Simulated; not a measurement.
# CH₃F₃Ti: single points with varied inputs, part 2 of 2

Gaussian basis; the settings change from run to run. Earlier steps stand in the parts before.

## 6. r2SCANh/def2-TZVPP

Options: charge -1, multiplicity 2, atoms shaken by 0.08 Å, relativity set to scalar.

File in.yaml:

```yaml
crystal:
  periodic: [false, false, false]
  atoms:
    - {symbol: C, position_ang: [-0.878721, -0.001449, 0.520344]}
    - {symbol: Ti, position_ang: [0.859077, -0.018681, -0.508394]}
    - {symbol: F, position_ang: [1.844463, -1.195154, 0.168018]}
    - {symbol: F, position_ang: [0.539294, -0.244082, -2.205804]}
    - {symbol: F, position_ang: [1.475687, 1.601619, -0.417959]}
    - {symbol: H, position_ang: [-1.305548, -1.069437, 0.329355]}
    - {symbol: H, position_ang: [-0.743146, 0.112103, 1.391005]}
    - {symbol: H, position_ang: [-1.653700, 0.715152, 0.098619]}
basis:
  gaussian: {orbitals: def2-TZVPP}
total_charge: -1
magnetization: {spin_polarized: true, initial_magnetization: 1}
hamiltonian: {xc: {name: r2SCANh}, pseudopotentials: {relativity: scalar}}
output: {forces: true}
```

Run with:

```sh
$ dft run in.yaml --threads 4 --pin off --events-out ev --progress --plain --max-ram 10444MiB
```

What it wrote (excerpt; [...] marks lines left out):

```text
Functional definition: r2SCANh
  name "r2SCANh"
  cite "Bursch, Neugebauer, Ehlert & Grimme, J. Chem. Phys. 156, 134105 (2022) doi:10.1063/5.0086040"
  cite "Furness, Kaplan, Ning, Perdew & Sun, J. Phys. Chem. Lett. 11, 8208 (2020) doi:10.1021/acs.jpclett.0c02405"
  cite "Furness, Kaplan, Ning, Perdew & Sun, J. Phys. Chem. Lett. 11, 9248 (2020) doi:10.1021/acs.jpclett.0c03077"
  parent r2scan
[...]
1266 factors; their error is unknown
[...]
mean field -32463.14684935 eV, -1192.9986424022 hartree, gradient 1.1e-5 eV, S^2 0.752771; 7 other end points of the search recorded, 0 dependent functions left out
[...]
reference -32463.14687193 eV, -1192.9986432321 hartree; 30, 29 occupied and 200, 201 virtual orbitals, 1266 factors
Total energy: -32463.14687193 eV, -1192.9986432321 hartree
Relativity: scalar
Atom 0 at    -0.878721    -0.001449     0.520344 Å, force    -4.614660    -2.723823   -11.963101 eV/Å
Atom 1 at     0.859077    -0.018681    -0.508394 Å, force    -1.764763     1.287676    -0.302794 eV/Å
Atom 2 at     1.844463    -1.195154     0.168018 Å, force     3.209510    -4.209467     2.522103 eV/Å
Atom 3 at     0.539294    -0.244082    -2.205804 Å, force    -0.793495    -0.451855    -3.759239 eV/Å
Atom 4 at     1.475687     1.601619    -0.417959 Å, force     1.387284     3.728214     0.123948 eV/Å
Atom 5 at    -1.305548    -1.069437     0.329355 Å, force     0.280886     1.399050     0.464858 eV/Å
Atom 6 at    -0.743146     0.112103     1.391005 Å, force     1.416377     1.695410    12.364587 eV/Å
Atom 7 at    -1.653700     0.715152     0.098619 Å, force     0.878861    -0.725205     0.549637 eV/Å
Dipole moment:     0.155343    -0.113119     0.076699 e Å
```

Wall time 25 s (4 threads of Intel Xeon Platinum 8488C, shared host); peak memory 1.2 GiB.

Largest force 13.108 eV/Å, ⟨S²⟩ 0.753.

## 7. PBE/6-31G*

This run has coordinates scaled by 0.96.

File in.yaml:

```yaml
crystal:
  periodic: [false, false, false]
  atoms:
    - {symbol: C, position_ang: [-0.878118, -0.055659, 0.491056]}
    - {symbol: Ti, position_ang: [0.825416, 0.037858, -0.462543]}
    - {symbol: F, position_ang: [1.800619, -1.144332, 0.225018]}
    - {symbol: F, position_ang: [0.465428, -0.269228, -2.074203]}
    - {symbol: F, position_ang: [1.407487, 1.592883, -0.208699]}
    - {symbol: H, position_ang: [-1.290929, -1.012587, 0.363667]}
    - {symbol: H, position_ang: [-0.711111, 0.127595, 1.511291]}
    - {symbol: H, position_ang: [-1.530282, 0.668751, 0.100845]}
basis:
  gaussian: {orbitals: "6-31G*"}
hamiltonian: {xc: {name: PBE}}
```

Launched as before.

What it wrote:

```text
Functional definition: PBE
  name "PBE"
  cite "Perdew, Burke & Ernzerhof, Phys. Rev. Lett. 77, 3865 (1996) doi:10.1103/PhysRevLett.77.3865"
  parent pbe
  parameter kappa = 0.804
  parameter beta = 0.06672455060314922
  exchange = pbe_x(kappa = kappa, mu = beta*pi^2/3)
  correlation = pbe_c(beta = beta)
1089 factors; their error is unknown
mean field evaluation 1: about -32328.4270 eV, gradient 8.1e1 eV
mean field evaluation 2: about -32156.6936 eV, gradient 3.6e2 eV
mean field evaluation 4: about -32339.2326 eV, gradient 3.0e1 eV
mean field evaluation 8: about -32340.6929 eV, gradient 1.9e-1 eV
mean field -32340.69293187 eV, -1188.4985439373 hartree, gradient 4.7e-5 eV, S^2 0.000000; 0 other end points of the search recorded, 0 dependent functions left out
reference -32340.69301405 eV, -1188.4985469572 hartree; 29, 29 occupied and 73, 73 virtual orbitals, 1089 factors
Total energy: -32340.69301405 eV, -1188.4985469572 hartree
```

It took 0.55 s on 4 threads of Intel Xeon Platinum 8488C, shared host.

## 8. wB97M-V/def2-mTZVPP

Set apart from the defaults: finite nuclei, high accuracy, the search for lower states set to light.

File in.yaml:

```yaml
crystal:
  periodic: [false, false, false]
  atoms:
    - {symbol: C, position_ang: [-0.914706, -0.057978, 0.511517]}
    - {symbol: Ti, position_ang: [0.859808, 0.039435, -0.481815]}
    - {symbol: F, position_ang: [1.875645, -1.192013, 0.234394]}
    - {symbol: F, position_ang: [0.484821, -0.280446, -2.160629]}
    - {symbol: F, position_ang: [1.466132, 1.659253, -0.217395]}
    - {symbol: H, position_ang: [-1.344718, -1.054778, 0.378819]}
    - {symbol: H, position_ang: [-0.740740, 0.132912, 1.574261]}
    - {symbol: H, position_ang: [-1.594044, 0.696616, 0.105047]}
basis:
  gaussian: {orbitals: def2-mTZVPP, nuclear_model: gaussian}
hamiltonian: {xc: {name: wB97M-V}}
accuracy: high
scf: {lower_state_search: light}
```

Launched as before.

What it wrote (excerpt; [...] marks lines left out):

```text
Functional definition: wB97M-V
  name "wB97M-V"
  cite "Mardirossian & Head-Gordon, J. Chem. Phys. 144, 214110 (2016) doi:10.1063/1.4952647"
  cite "Becke, J. Chem. Phys. 107, 8554 (1997) doi:10.1063/1.475007"
  cite "Vydrov & Van Voorhis, J. Chem. Phys. 133, 244103 (2010) doi:10.1063/1.3521275"
  # Of w^i u^j: cxij and so on, Table III.
[...]
  gx(w, u) = 1 - cx + cx01*u + cx10*w
  gss(w, u) = css00 + css04*u^4 + css10*w + css20*w^2 + css43*w^4*u^3
  gos(w, u) = cos00 + cos10*w + (cos20 + cos21*u)*w^2 + (cos60 + cos61*u)*w^6
[...]
      + integral(e_c_pw_mod_opposite_spin*gos(b97_w_opposite, b97_u_opposite)) + vv10(b, c)
2841 factors; integrals over basis functions are off by at most 6.7e-9 eV
425 factors; integrals over basis functions are off by at most 2.4e-9 eV
[...]
mean field -32357.25527385 eV, -1189.1071987785 hartree, gradient 8.8e-8 eV, S^2 0.000000; 0 other end points of the search recorded, 0 dependent functions left out
reference -32357.25527891 eV, -1189.1071989647 hartree; 29, 29 occupied and 110, 110 virtual orbitals, 2841 factors
Total energy: -32357.25527891 eV, -1189.1071989647 hartree
```

Run time: 23 s. Hardware: 4 threads of Intel Xeon Platinum 8488C, shared host; peak memory 1.1 GiB.

## 9. PBE0/pcseg-2

Set apart from the defaults: atoms shaken by 0.08 Å.

File in.yaml:

```yaml
crystal:
  periodic: [false, false, false]
  atoms:
    - {symbol: C, position_ang: [-0.989694, 0.153493, 0.534441]}
    - {symbol: Ti, position_ang: [0.868386, -0.044607, -0.467277]}
    - {symbol: F, position_ang: [1.817587, -1.027667, 0.167097]}
    - {symbol: F, position_ang: [0.426546, -0.303308, -2.210774]}
    - {symbol: F, position_ang: [1.461226, 1.759513, -0.175646]}
    - {symbol: H, position_ang: [-1.306954, -1.095100, 0.411667]}
    - {symbol: H, position_ang: [-0.734101, 0.207162, 1.568871]}
    - {symbol: H, position_ang: [-1.669162, 0.730228, 0.180471]}
basis:
  gaussian: {orbitals: pcseg-2}
hamiltonian: {xc: {name: PBE0}}
output: {forces: true}
```

Same command.

What it wrote (excerpt; [...] marks lines left out):

```text
Functional definition: PBE0
  name "PBE0"
  cite "Adamo & Barone, J. Chem. Phys. 110, 6158 (1999) doi:10.1063/1.478522"
  cite "Perdew, Burke & Ernzerhof, Phys. Rev. Lett. 77, 3865 (1996) doi:10.1103/PhysRevLett.77.3865"
  parent pbe
[...]
1304 factors; their error is unknown
[...]
mean field -32344.88572559 eV, -1188.6526262644 hartree, gradient 1.0e-5 eV, S^2 0.000000; 0 other end points of the search recorded, 0 dependent functions left out
[...]
reference -32344.88575744 eV, -1188.6526274349 hartree; 29, 29 occupied and 189, 189 virtual orbitals, 1304 factors
Total energy: -32344.88575744 eV, -1188.6526274349 hartree
Atom 0 at    -0.989694     0.153493     0.534441 Å, force     5.074502    -8.534096     1.168649 eV/Å
Atom 1 at     0.868386    -0.044607    -0.467277 Å, force    -9.085247    12.775424    -6.585144 eV/Å
Atom 2 at     1.817587    -1.027667     0.167097 Å, force     8.165192    -8.970243     5.782731 eV/Å
Atom 3 at     0.426546    -0.303308    -2.210774 Å, force     0.514866    -0.138754     1.314388 eV/Å
Atom 4 at     1.461226     1.759513    -0.175646 Å, force    -0.592800    -2.861673    -0.458149 eV/Å
Atom 5 at    -1.306954    -1.095100     0.411667 Å, force     0.505317     3.397152     0.188810 eV/Å
Atom 6 at    -0.734101     0.207162     1.568871 Å, force    -0.143977     0.476824     0.891051 eV/Å
Atom 7 at    -1.669162     0.730228     0.180471 Å, force    -4.437853     3.855365    -2.302336 eV/Å
Dipole moment:    -0.036732    -0.516229     0.324515 e Å
```

Wall time 2.9 s (4 threads of Intel Xeon Platinum 8488C, shared host); peak memory 0.6 GiB.

Largest force 17.003 eV/Å, dipole 2.93 D.

## 10. wB97X/ANO-RCC-VTZP

Set apart from the defaults: multiplicity 3, a grid of angular degree 11, high accuracy.

File in.yaml:

```yaml
crystal:
  periodic: [false, false, false]
  atoms:
    - {symbol: C, position_ang: [-0.914706, -0.057978, 0.511517]}
    - {symbol: Ti, position_ang: [0.859808, 0.039435, -0.481815]}
    - {symbol: F, position_ang: [1.875645, -1.192013, 0.234394]}
    - {symbol: F, position_ang: [0.484821, -0.280446, -2.160629]}
    - {symbol: F, position_ang: [1.466132, 1.659253, -0.217395]}
    - {symbol: H, position_ang: [-1.344718, -1.054778, 0.378819]}
    - {symbol: H, position_ang: [-0.740740, 0.132912, 1.574261]}
    - {symbol: H, position_ang: [-1.594044, 0.696616, 0.105047]}
basis:
  gaussian: {orbitals: ANO-RCC-VTZP, final_grid: {core_spheres: 5, valence_spheres: 4, degree: 11}}
magnetization: {spin_polarized: true, initial_magnetization: 2}
hamiltonian: {xc: {name: wB97X}}
accuracy: high
```

The command is unchanged.

What it wrote (excerpt; [...] marks lines left out):

```text
Functional definition: wB97X
  name "wB97X"
  cite "Chai & Head-Gordon, J. Chem. Phys. 128, 084106 (2008) doi:10.1063/1.2834918"
  cite "Becke, J. Chem. Phys. 107, 8554 (1997) doi:10.1063/1.475007"
[...]
  # The coefficients of nought are those of the uniform gas.
[...]
      + exact_x_lr(omega)
[...]
      + integral(e_c_pw_opposite_spin*poly(b97_u_opposite, 1, cos1, cos2, cos3, cos4))
4330 factors; integrals over basis functions are off by at most 3.8e-9 eV
599 factors; integrals over basis functions are off by at most 1.8e-9 eV
[...]
mean field -32483.47130508 eV, -1193.7455523739 hartree, gradient 6.2e-8 eV, S^2 2.004083; 4 other end points of the search recorded, 0 dependent functions left out
reference -32483.47129403 eV, -1193.7455519678 hartree; 30, 28 occupied and 191, 193 virtual orbitals, 4330 factors
Total energy: -32483.47129403 eV, -1193.7455519678 hartree
Relativity: scalar
```

It took 99 s on 4 threads of Intel Xeon Platinum 8488C, shared host; peak memory 2.4 GiB.

⟨S²⟩ 2.004.

## 11. All runs side by side

| level | charge | multiplicity | geometry | functions | energy (eV) | time |
| --- | --- | --- | --- | --- | --- | --- |
| r2SCAN/pcseg-2 | 0 | 3 | shaken | 218 | -32352.492 | 16 s |
| revPBE/def2-TZVP | 0 | 3 | relaxed | 187 | -32352.476 | 60 s |
| wB97X/def2-TZVPP | 0 | 1 | relaxed, point charge | 230 | -32360.015 | 25 s |
| PBE-QIDH/cc-pVTZ-DK | 1 | 2 | relaxed | 230 | -32457.867 | 66 s |
| r2SCANh/def2-TZVPP | -1 | 2 | shaken | 230 | -32463.147 | 25 s |
| PBE/6-31G* | 0 | 1 | scaled | 102 | -32340.693 | 0.55 s |
| wB97M-V/def2-mTZVPP | 0 | 1 | relaxed | 139 | -32357.255 | 23 s |
| PBE0/pcseg-2 | 0 | 1 | shaken | 218 | -32344.886 | 2.9 s |
| wB97X/ANO-RCC-VTZP | 0 | 3 | relaxed | 221 | -32483.471 | 99 s |

## 12. What came out

The summary covers parts 1 to 2.

```
quantity                     value
    runs                         9
quickest        PBE/6-31G*, 0.55 s
 slowest  wB97X/ANO-RCC-VTZP, 99 s
```

What this shows: The runs differ in state or geometry as well as level, so their energies can't be set against each other. Run time spans a factor of 180, from PBE/6-31G* to wB97X/ANO-RCC-VTZP. The jobs differ in tasks and options as well as level.
